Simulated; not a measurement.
# BGe2 (quartet): one geometry, many settings

Aim: run BGe2 (quartet) at one geometry under a spread of methods and options, and see what each costs and gives.

The runs use an electronic-structure code, Gaussian basis; the settings change from run to run.

25 further runs of the same task are left out: 1 for a known fault of the program, 14 that didn't finish, 10 set aside as unsound or not needed. Runs told in other sessions of the task aren't counted.

**1. What is computed**

The geometry is a PBE0/def2-TZVP stationary point (not a proven minimum). No spin-orbit coupling is included. The filled d shell of Ge may be among the frozen orbitals whatever the setting's name suggests.

3 atoms, charge 0, spin multiplicity 4.

Atoms are counted from 1 here; the program's logs count them from 0.

Bond lengths: Ge1–B2 2.025 Å, B2–Ge3 2.025 Å. Angles: Ge1–B2–Ge3 180.0°.

**2. MP2 on ROHF/cc-pVDZ**

in.yaml reads:

```yaml
crystal:
  periodic: [false, false, false]
  atoms:
    - {symbol: Ge, position_ang: [0.000000, 0.000000, 2.025400]}
    - {symbol: B, position_ang: [0.000000, 0.000000, 0.000000]}
    - {symbol: Ge, position_ang: [0.000000, 0.000000, -2.025400]}
basis:
  gaussian: {orbitals: cc-pVDZ}
magnetization: {spin_polarized: false, initial_magnetization: 3}
correlation: {method: mp2, electrons: valence}
accuracy: high
```

The run is started by

```sh
$ dft run in.yaml --threads 1 --pin off --events-out ev --progress --plain --max-ram 2393MiB
```

The program printed:

```text
Functional definition: HF
  name "HF"
  cite "Fock, Z. Phys. 61, 126 (1930) doi:10.1007/BF01340294"
  parent pbe
  exchange = exact_x
  correlation = 0
1308 factors; integrals over basis functions are off by at most 4.8e-9 eV
mean field evaluation 1: about -113611.4560 eV, gradient 7.9e0 eV
mean field evaluation 2: about -113611.5381 eV, gradient 8.0e0 eV
mean field evaluation 4: about -113612.0647 eV, gradient 2.5e0 eV
mean field evaluation 8: about -113612.1149 eV, gradient 2.9e-1 eV
mean field evaluation 16: about -113612.1173 eV, gradient 6.6e-3 eV
mean field evaluation 32: about -113612.1173 eV, gradient 1.5e-7 eV
mean field evaluation 64: about -113612.3604 eV, gradient 3.7e-1 eV
mean field evaluation 96: about -113614.0994 eV, gradient 2.2e-8 eV
mean field evaluation 128: about -113613.2115 eV, gradient 3.4e0 eV
mean field evaluation 160: about -113614.0840 eV, gradient 6.8e-1 eV
mean field evaluation 192: about -113612.1173 eV, gradient 9.6e-3 eV
mean field -113614.09935115 eV, -4175.2411407521 hartree, gradient 1.2e-8 eV, S^2 3.750000; 15 other end points of the search recorded, 0 dependent functions left out
mean field evaluation 224: about -113612.7336 eV, gradient 1.1e-2 eV
mean field evaluation 256: about -113613.2587 eV, gradient 2.0e-2 eV
mean field evaluation 288: about -113614.2603 eV, gradient 3.7e-1 eV
mean field evaluation 320: about -113611.6772 eV, gradient 7.1e-1 eV
19 core orbitals not correlated: weight in the atoms' cores, before any rotation towards them, 1.000 or more for the frozen orbitals, at most 0.000 for the correlated occupied ones
reference -113614.09935115 eV, -4175.2411407521 hartree; 17, 14 occupied and 32, 35 virtual orbitals, 1308 factors
second order -5.63384543 eV of doubles, -0.10191192 eV of singles
Total energy: -113619.83510850 eV, -4175.4519259470 hartree
```

It took 30 s on 1 thread of Intel Xeon Platinum 8488C, shared host; peak memory 0.36 GiB.

**3. BCCD(T) on UHF/cc-pVDZ**

in.yaml reads:

```yaml
crystal:
  periodic: [false, false, false]
  atoms:
    - {symbol: Ge, position_ang: [0.000000, 0.000000, 2.025400]}
    - {symbol: B, position_ang: [0.000000, 0.000000, 0.000000]}
    - {symbol: Ge, position_ang: [0.000000, 0.000000, -2.025400]}
basis:
  gaussian: {orbitals: cc-pVDZ, fitting: {mean_field: def2-universal-jkfit}, point_charges: [{charge: -1.00, position_ang: [5.000, -0.450, -0.017]}]}
magnetization: {spin_polarized: true, initial_magnetization: 3}
correlation: {method: bccd_t, electrons: outside_noble_gas}
```

The command is unchanged.

The program printed, shortened:

```text
Functional definition: HF
  name "HF"
  cite "Fock, Z. Phys. 61, 126 (1930) doi:10.1007/BF01340294"
  parent pbe
[...]
607 factors; integrals over basis functions are off by at most 3.6e-2 eV
[...]
mean field -113614.46073179 eV, -4175.2544212458 hartree, gradient 2.0e-6 eV, S^2 3.781311; 25 other end points of the search recorded, 0 dependent functions left out
determinant -113614.46073179 eV, -4175.2544212458 hartree, with singles and doubles -113620.12819811 eV, -4175.4626967915 hartree
determinant -113614.34368548 eV, -4175.2501198733 hartree, with singles and doubles -113620.02024106 eV, -4175.4587294432 hartree
determinant -113612.84895290 eV, -4175.1951894641 hartree, with singles and doubles -113619.35187510 eV, -4175.4341674470 hartree
determinant -113612.84047054 eV, -4175.1948777431 hartree, with singles and doubles -113619.18957045 eV, -4175.4282028612 hartree
[...]
determinant -113610.97717824 eV, -4175.1264030140 hartree, with singles and doubles -113617.53417126 eV, -4175.3673680631 hartree
determinant -113614.46073179 eV, -4175.2544212458 hartree, with singles and doubles -113620.12809841 eV, -4175.4626931277 hartree
determinant -113614.34368548 eV, -4175.2501198733 hartree, with singles and doubles -113620.01999086 eV, -4175.4587202486 hartree
29 core orbitals not correlated: weight in the atoms' cores, before any rotation towards them, 1.000 or more for the frozen orbitals, at most 0.000 for the correlated occupied ones
reference -113614.46073179 eV, -4175.2544212458 hartree; 7, 4 occupied and 32, 35 virtual orbitals, 607 factors
second order -4.52715959 eV of doubles, -0.00000000 eV of singles
cycle   1  -5.65796965 eV  change    9.4e-3 eV  update   8.5e-3
[...]
cycle  11  -5.65395314 eV  change    1.9e-6 eV  update   5.2e-6
perturbative correction -0.26071426 eV, -0.0095810724 hartree
Total energy: -113620.37539919 eV, -4175.4717812636 hartree
```

Wall time 51 s (1 thread of Intel Xeon Platinum 8488C, shared host).

From the report: ⟨S²⟩ of the determinant 3.781 (pure quartet: 3.75); correlation -5.9147 eV; largest double amplitude 0.09.

**4. CCSD(T) on ROHF/cc-pVDZ**

in.yaml reads:

```yaml
crystal:
  periodic: [false, false, false]
  atoms:
    - {symbol: Ge, position_ang: [0.000000, 0.000000, 2.025400]}
    - {symbol: B, position_ang: [0.000000, 0.000000, 0.000000]}
    - {symbol: Ge, position_ang: [0.000000, 0.000000, -2.025400]}
basis:
  gaussian: {orbitals: cc-pVDZ}
magnetization: {spin_polarized: false, initial_magnetization: 3}
correlation: {method: ccsd_t, electrons: valence}
```

The command is unchanged.

The program printed, shortened:

```text
Functional definition: HF
  name "HF"
  cite "Fock, Z. Phys. 61, 126 (1930) doi:10.1007/BF01340294"
  parent pbe
[...]
791 factors; integrals over basis functions are off by at most 8.9e-4 eV
[...]
mean field -113614.09928944 eV, -4175.2411384844 hartree, gradient 1.9e-6 eV, S^2 3.750000; 15 other end points of the search recorded, 0 dependent functions left out
[...]
determinant -113614.09928944 eV, -4175.2411384844 hartree, with singles and doubles -113620.90003160 eV, -4175.4910611492 hartree
determinant -113612.63007538 eV, -4175.1871458635 hartree, with singles and doubles -113620.26561598 eV, -4175.4677468053 hartree
determinant -113612.11726859 eV, -4175.1683005617 hartree, with singles and doubles -113619.97292204 eV, -4175.4569905011 hartree
determinant -113611.52322656 eV, -4175.1464699199 hartree, with singles and doubles -113618.60434126 eV, -4175.4066960854 hartree
19 core orbitals not correlated: weight in the atoms' cores, before any rotation towards them, 1.000 or more for the frozen orbitals, at most 0.000 for the correlated occupied ones
reference -113614.09928944 eV, -4175.2411384844 hartree; 17, 14 occupied and 32, 35 virtual orbitals, 791 factors
second order -5.63383703 eV of doubles, -0.10191179 eV of singles
cycle   1  -6.80033270 eV  change    4.1e-4 eV  update   9.0e-4
[...]
cycle   7  -6.80037680 eV  change   -3.7e-6 eV  update   2.3e-6
perturbative correction -0.30887744 eV, -0.0113510365 hartree
Total energy: -113621.20854368 eV, -4175.5023987589 hartree
```

Run time: 49 s. Hardware: 1 thread of Intel Xeon Platinum 8488C, shared host.

From the report: correlation -7.1093 eV; T1 0.017; largest double amplitude 0.09.

**5. MP2 on UHF/cc-pVDZ**

Edit in.yaml of step 4 so:

```diff
@@ -8,3 +8,3 @@
   gaussian: {orbitals: cc-pVDZ}
-magnetization: {spin_polarized: false, initial_magnetization: 3}
-correlation: {method: ccsd_t, electrons: valence}
+magnetization: {spin_polarized: true, initial_magnetization: 3}
+correlation: {method: mp2, electrons: valence}
```

Launched as before.

The program printed, shortened:

```text
Functional definition: HF
  name "HF"
  cite "Fock, Z. Phys. 61, 126 (1930) doi:10.1007/BF01340294"
  parent pbe
[...]
791 factors; integrals over basis functions are off by at most 8.9e-4 eV
[...]
mean field -113614.28353853 eV, -4175.2479095136 hartree, gradient 2.2e-6 eV, S^2 3.779226; 14 other end points of the search recorded, 0 dependent functions left out
19 core orbitals not correlated: weight in the atoms' cores, before any rotation towards them, 1.000 or more for the frozen orbitals, at most 0.000 for the correlated occupied ones
reference -113614.28353853 eV, -4175.2479095136 hartree; 17, 14 occupied and 32, 35 virtual orbitals, 791 factors
second order -5.50887092 eV of doubles, -0.00000000 eV of singles
Total energy: -113619.79240945 eV, -4175.4503567860 hartree
```

Wall time 19 s (1 thread of Intel Xeon Platinum 8488C, shared host).

From the report: ⟨S²⟩ of the determinant 3.779 (pure quartet: 3.75).

**6. CCSD on UHF/cc-pVDZ**

Edit in.yaml of step 5 so:

```diff
@@ -9,2 +9,2 @@
 magnetization: {spin_polarized: true, initial_magnetization: 3}
-correlation: {method: mp2, electrons: valence}
+correlation: {method: ccsd, electrons: outside_noble_gas}
```

The command is unchanged.

The program printed, shortened:

```text
Functional definition: HF
  name "HF"
  cite "Fock, Z. Phys. 61, 126 (1930) doi:10.1007/BF01340294"
  parent pbe
[...]
791 factors; integrals over basis functions are off by at most 8.9e-4 eV
[...]
mean field -113614.28353853 eV, -4175.2479095136 hartree, gradient 2.2e-6 eV, S^2 3.779226; 21 other end points of the search recorded, 0 dependent functions left out
determinant -113614.28353853 eV, -4175.2479095136 hartree, with singles and doubles -113619.96911963 eV, -4175.4568507654 hartree
determinant -113612.84753446 eV, -4175.1951373375 hartree, with singles and doubles -113619.34782225 eV, -4175.4340185076 hartree
determinant -113612.73357369 eV, -4175.1909493565 hartree, with singles and doubles -113619.08428295 eV, -4175.4243336170 hartree
determinant -113612.63319633 eV, -4175.1872605565 hartree, with singles and doubles -113618.14702250 eV, -4175.3898899306 hartree
[...]
determinant -113611.33324732 eV, -4175.1394883116 hartree, with singles and doubles -113617.92977623 eV, -4175.3819062777 hartree
determinant -113611.14768139 eV, -4175.1326688894 hartree, with singles and doubles -113617.81432531 eV, -4175.3776635345 hartree
determinant -113610.86825807 eV, -4175.1224002718 hartree, with singles and doubles -113616.14498424 eV, -4175.3163163819 hartree
determinant -113610.79735863 eV, -4175.1197947653 hartree, with singles and doubles -113617.42900510 eV, -4175.3635032779 hartree
29 core orbitals not correlated: weight in the atoms' cores, before any rotation towards them, 1.000 or more for the frozen orbitals, at most 0.000 for the correlated occupied ones
reference -113614.28353853 eV, -4175.2479095136 hartree; 7, 4 occupied and 32, 35 virtual orbitals, 791 factors
second order -4.54314245 eV of doubles, -0.00000000 eV of singles
cycle   1  -5.68530268 eV  change    2.8e-4 eV  update   9.0e-4
[...]
cycle   7  -5.68529863 eV  change   -6.3e-6 eV  update   2.5e-6
Total energy: -113619.96883716 eV, -4175.4568403845 hartree
```

Wall time 51 s (1 thread of Intel Xeon Platinum 8488C, shared host).

From the report: ⟨S²⟩ of the determinant 3.779 (pure quartet: 3.75); correlation -5.6853 eV; T1 0.027; largest double amplitude 0.09.

**7. CCSD(T) on ROHF/cc-pVDZ**

Edit in.yaml of step 6 so:

```diff
@@ -8,3 +8,4 @@
   gaussian: {orbitals: cc-pVDZ}
-magnetization: {spin_polarized: true, initial_magnetization: 3}
-correlation: {method: ccsd, electrons: outside_noble_gas}
+magnetization: {spin_polarized: false, initial_magnetization: 3}
+correlation: {method: ccsd_t, electrons: valence}
+accuracy: high
```

The command is unchanged.

The program printed, shortened:

```text
Functional definition: HF
  name "HF"
  cite "Fock, Z. Phys. 61, 126 (1930) doi:10.1007/BF01340294"
  parent pbe
[...]
1308 factors; integrals over basis functions are off by at most 4.8e-9 eV
[...]
mean field -113614.09935115 eV, -4175.2411407521 hartree, gradient 1.2e-8 eV, S^2 3.750000; 16 other end points of the search recorded, 0 dependent functions left out
[...]
determinant -113614.09935115 eV, -4175.2411407521 hartree, with singles and doubles -113620.90009977 eV, -4175.4910636543 hartree
determinant -113612.63013720 eV, -4175.1871481356 hartree, with singles and doubles -113620.26568174 eV, -4175.4677492219 hartree
determinant -113612.37028111 eV, -4175.1775986003 hartree, with singles and doubles -113619.86433575 eV, -4175.4530000286 hartree
determinant -113612.11733078 eV, -4175.1683028471 hartree, with singles and doubles -113619.97298908 eV, -4175.4569929648 hartree
determinant -113611.52328520 eV, -4175.1464720747 hartree, with singles and doubles -113618.60440732 eV, -4175.4066985128 hartree
19 core orbitals not correlated: weight in the atoms' cores, before any rotation towards them, 1.000 or more for the frozen orbitals, at most 0.000 for the correlated occupied ones
reference -113614.09935115 eV, -4175.2411407521 hartree; 17, 14 occupied and 32, 35 virtual orbitals, 1308 factors
second order -5.63384543 eV of doubles, -0.10191192 eV of singles
cycle   1  -6.80033924 eV  change    4.1e-4 eV  update   9.0e-4
[...]
cycle  16  -6.80038195 eV  change  -6.4e-10 eV  update   3.9e-9
perturbative correction -0.30887907 eV, -0.0113510966 hartree
Total energy: -113621.20861217 eV, -4175.5024012760 hartree
```

It took 67 s on 1 thread of Intel Xeon Platinum 8488C, shared host; peak memory 0.37 GiB.

From the report: correlation -7.1093 eV; T1 0.017; largest double amplitude 0.09.

**8. The runs in one table**

Where basis and cores are those of an earlier UCCSDT(Q)/cc-pVDZ run (-113620.2904 eV), and the records show the same count of frozen orbitals and kind of state, the miss against it is given; a blank cell means that this couldn't be shown.

```csv
level,correlated,functions,energy (eV),from UCCSDT(Q) (meV),time
MP2 on ROHF/cc-pVDZ,valence,68,-113619.8351,,30 s
BCCD(T) on UHF/cc-pVDZ (beside a point charge),outside noble gas,68,-113620.3754,,51 s
CCSD(T) on ROHF/cc-pVDZ,valence,68,-113621.2085,,49 s
MP2 on UHF/cc-pVDZ,valence,68,-113619.7924,,19 s
CCSD on UHF/cc-pVDZ,outside noble gas,68,-113619.9688,321.5,51 s
CCSD(T) on ROHF/cc-pVDZ,valence,68,-113621.2086,,67 s
```

**9. Summary of results**

```
quantity                          value
    runs                              6
quickest       MP2 on UHF/cc-pVDZ, 19 s
 slowest  CCSD(T) on ROHF/cc-pVDZ, 67 s
```

**Reading.** Total energies in different bases, with other cores or another treatment of relativity can't be set against each other. «valence» and «outside noble gas» are the program's key words; the logs give how many orbitals each freezes, and for Ga to Kr the 3d shell needn't follow the word's plain sense. CCSD(T) on ROHF/cc-pVDZ took 4 times as long as MP2 on UHF/cc-pVDZ; the jobs differ in more than the method.
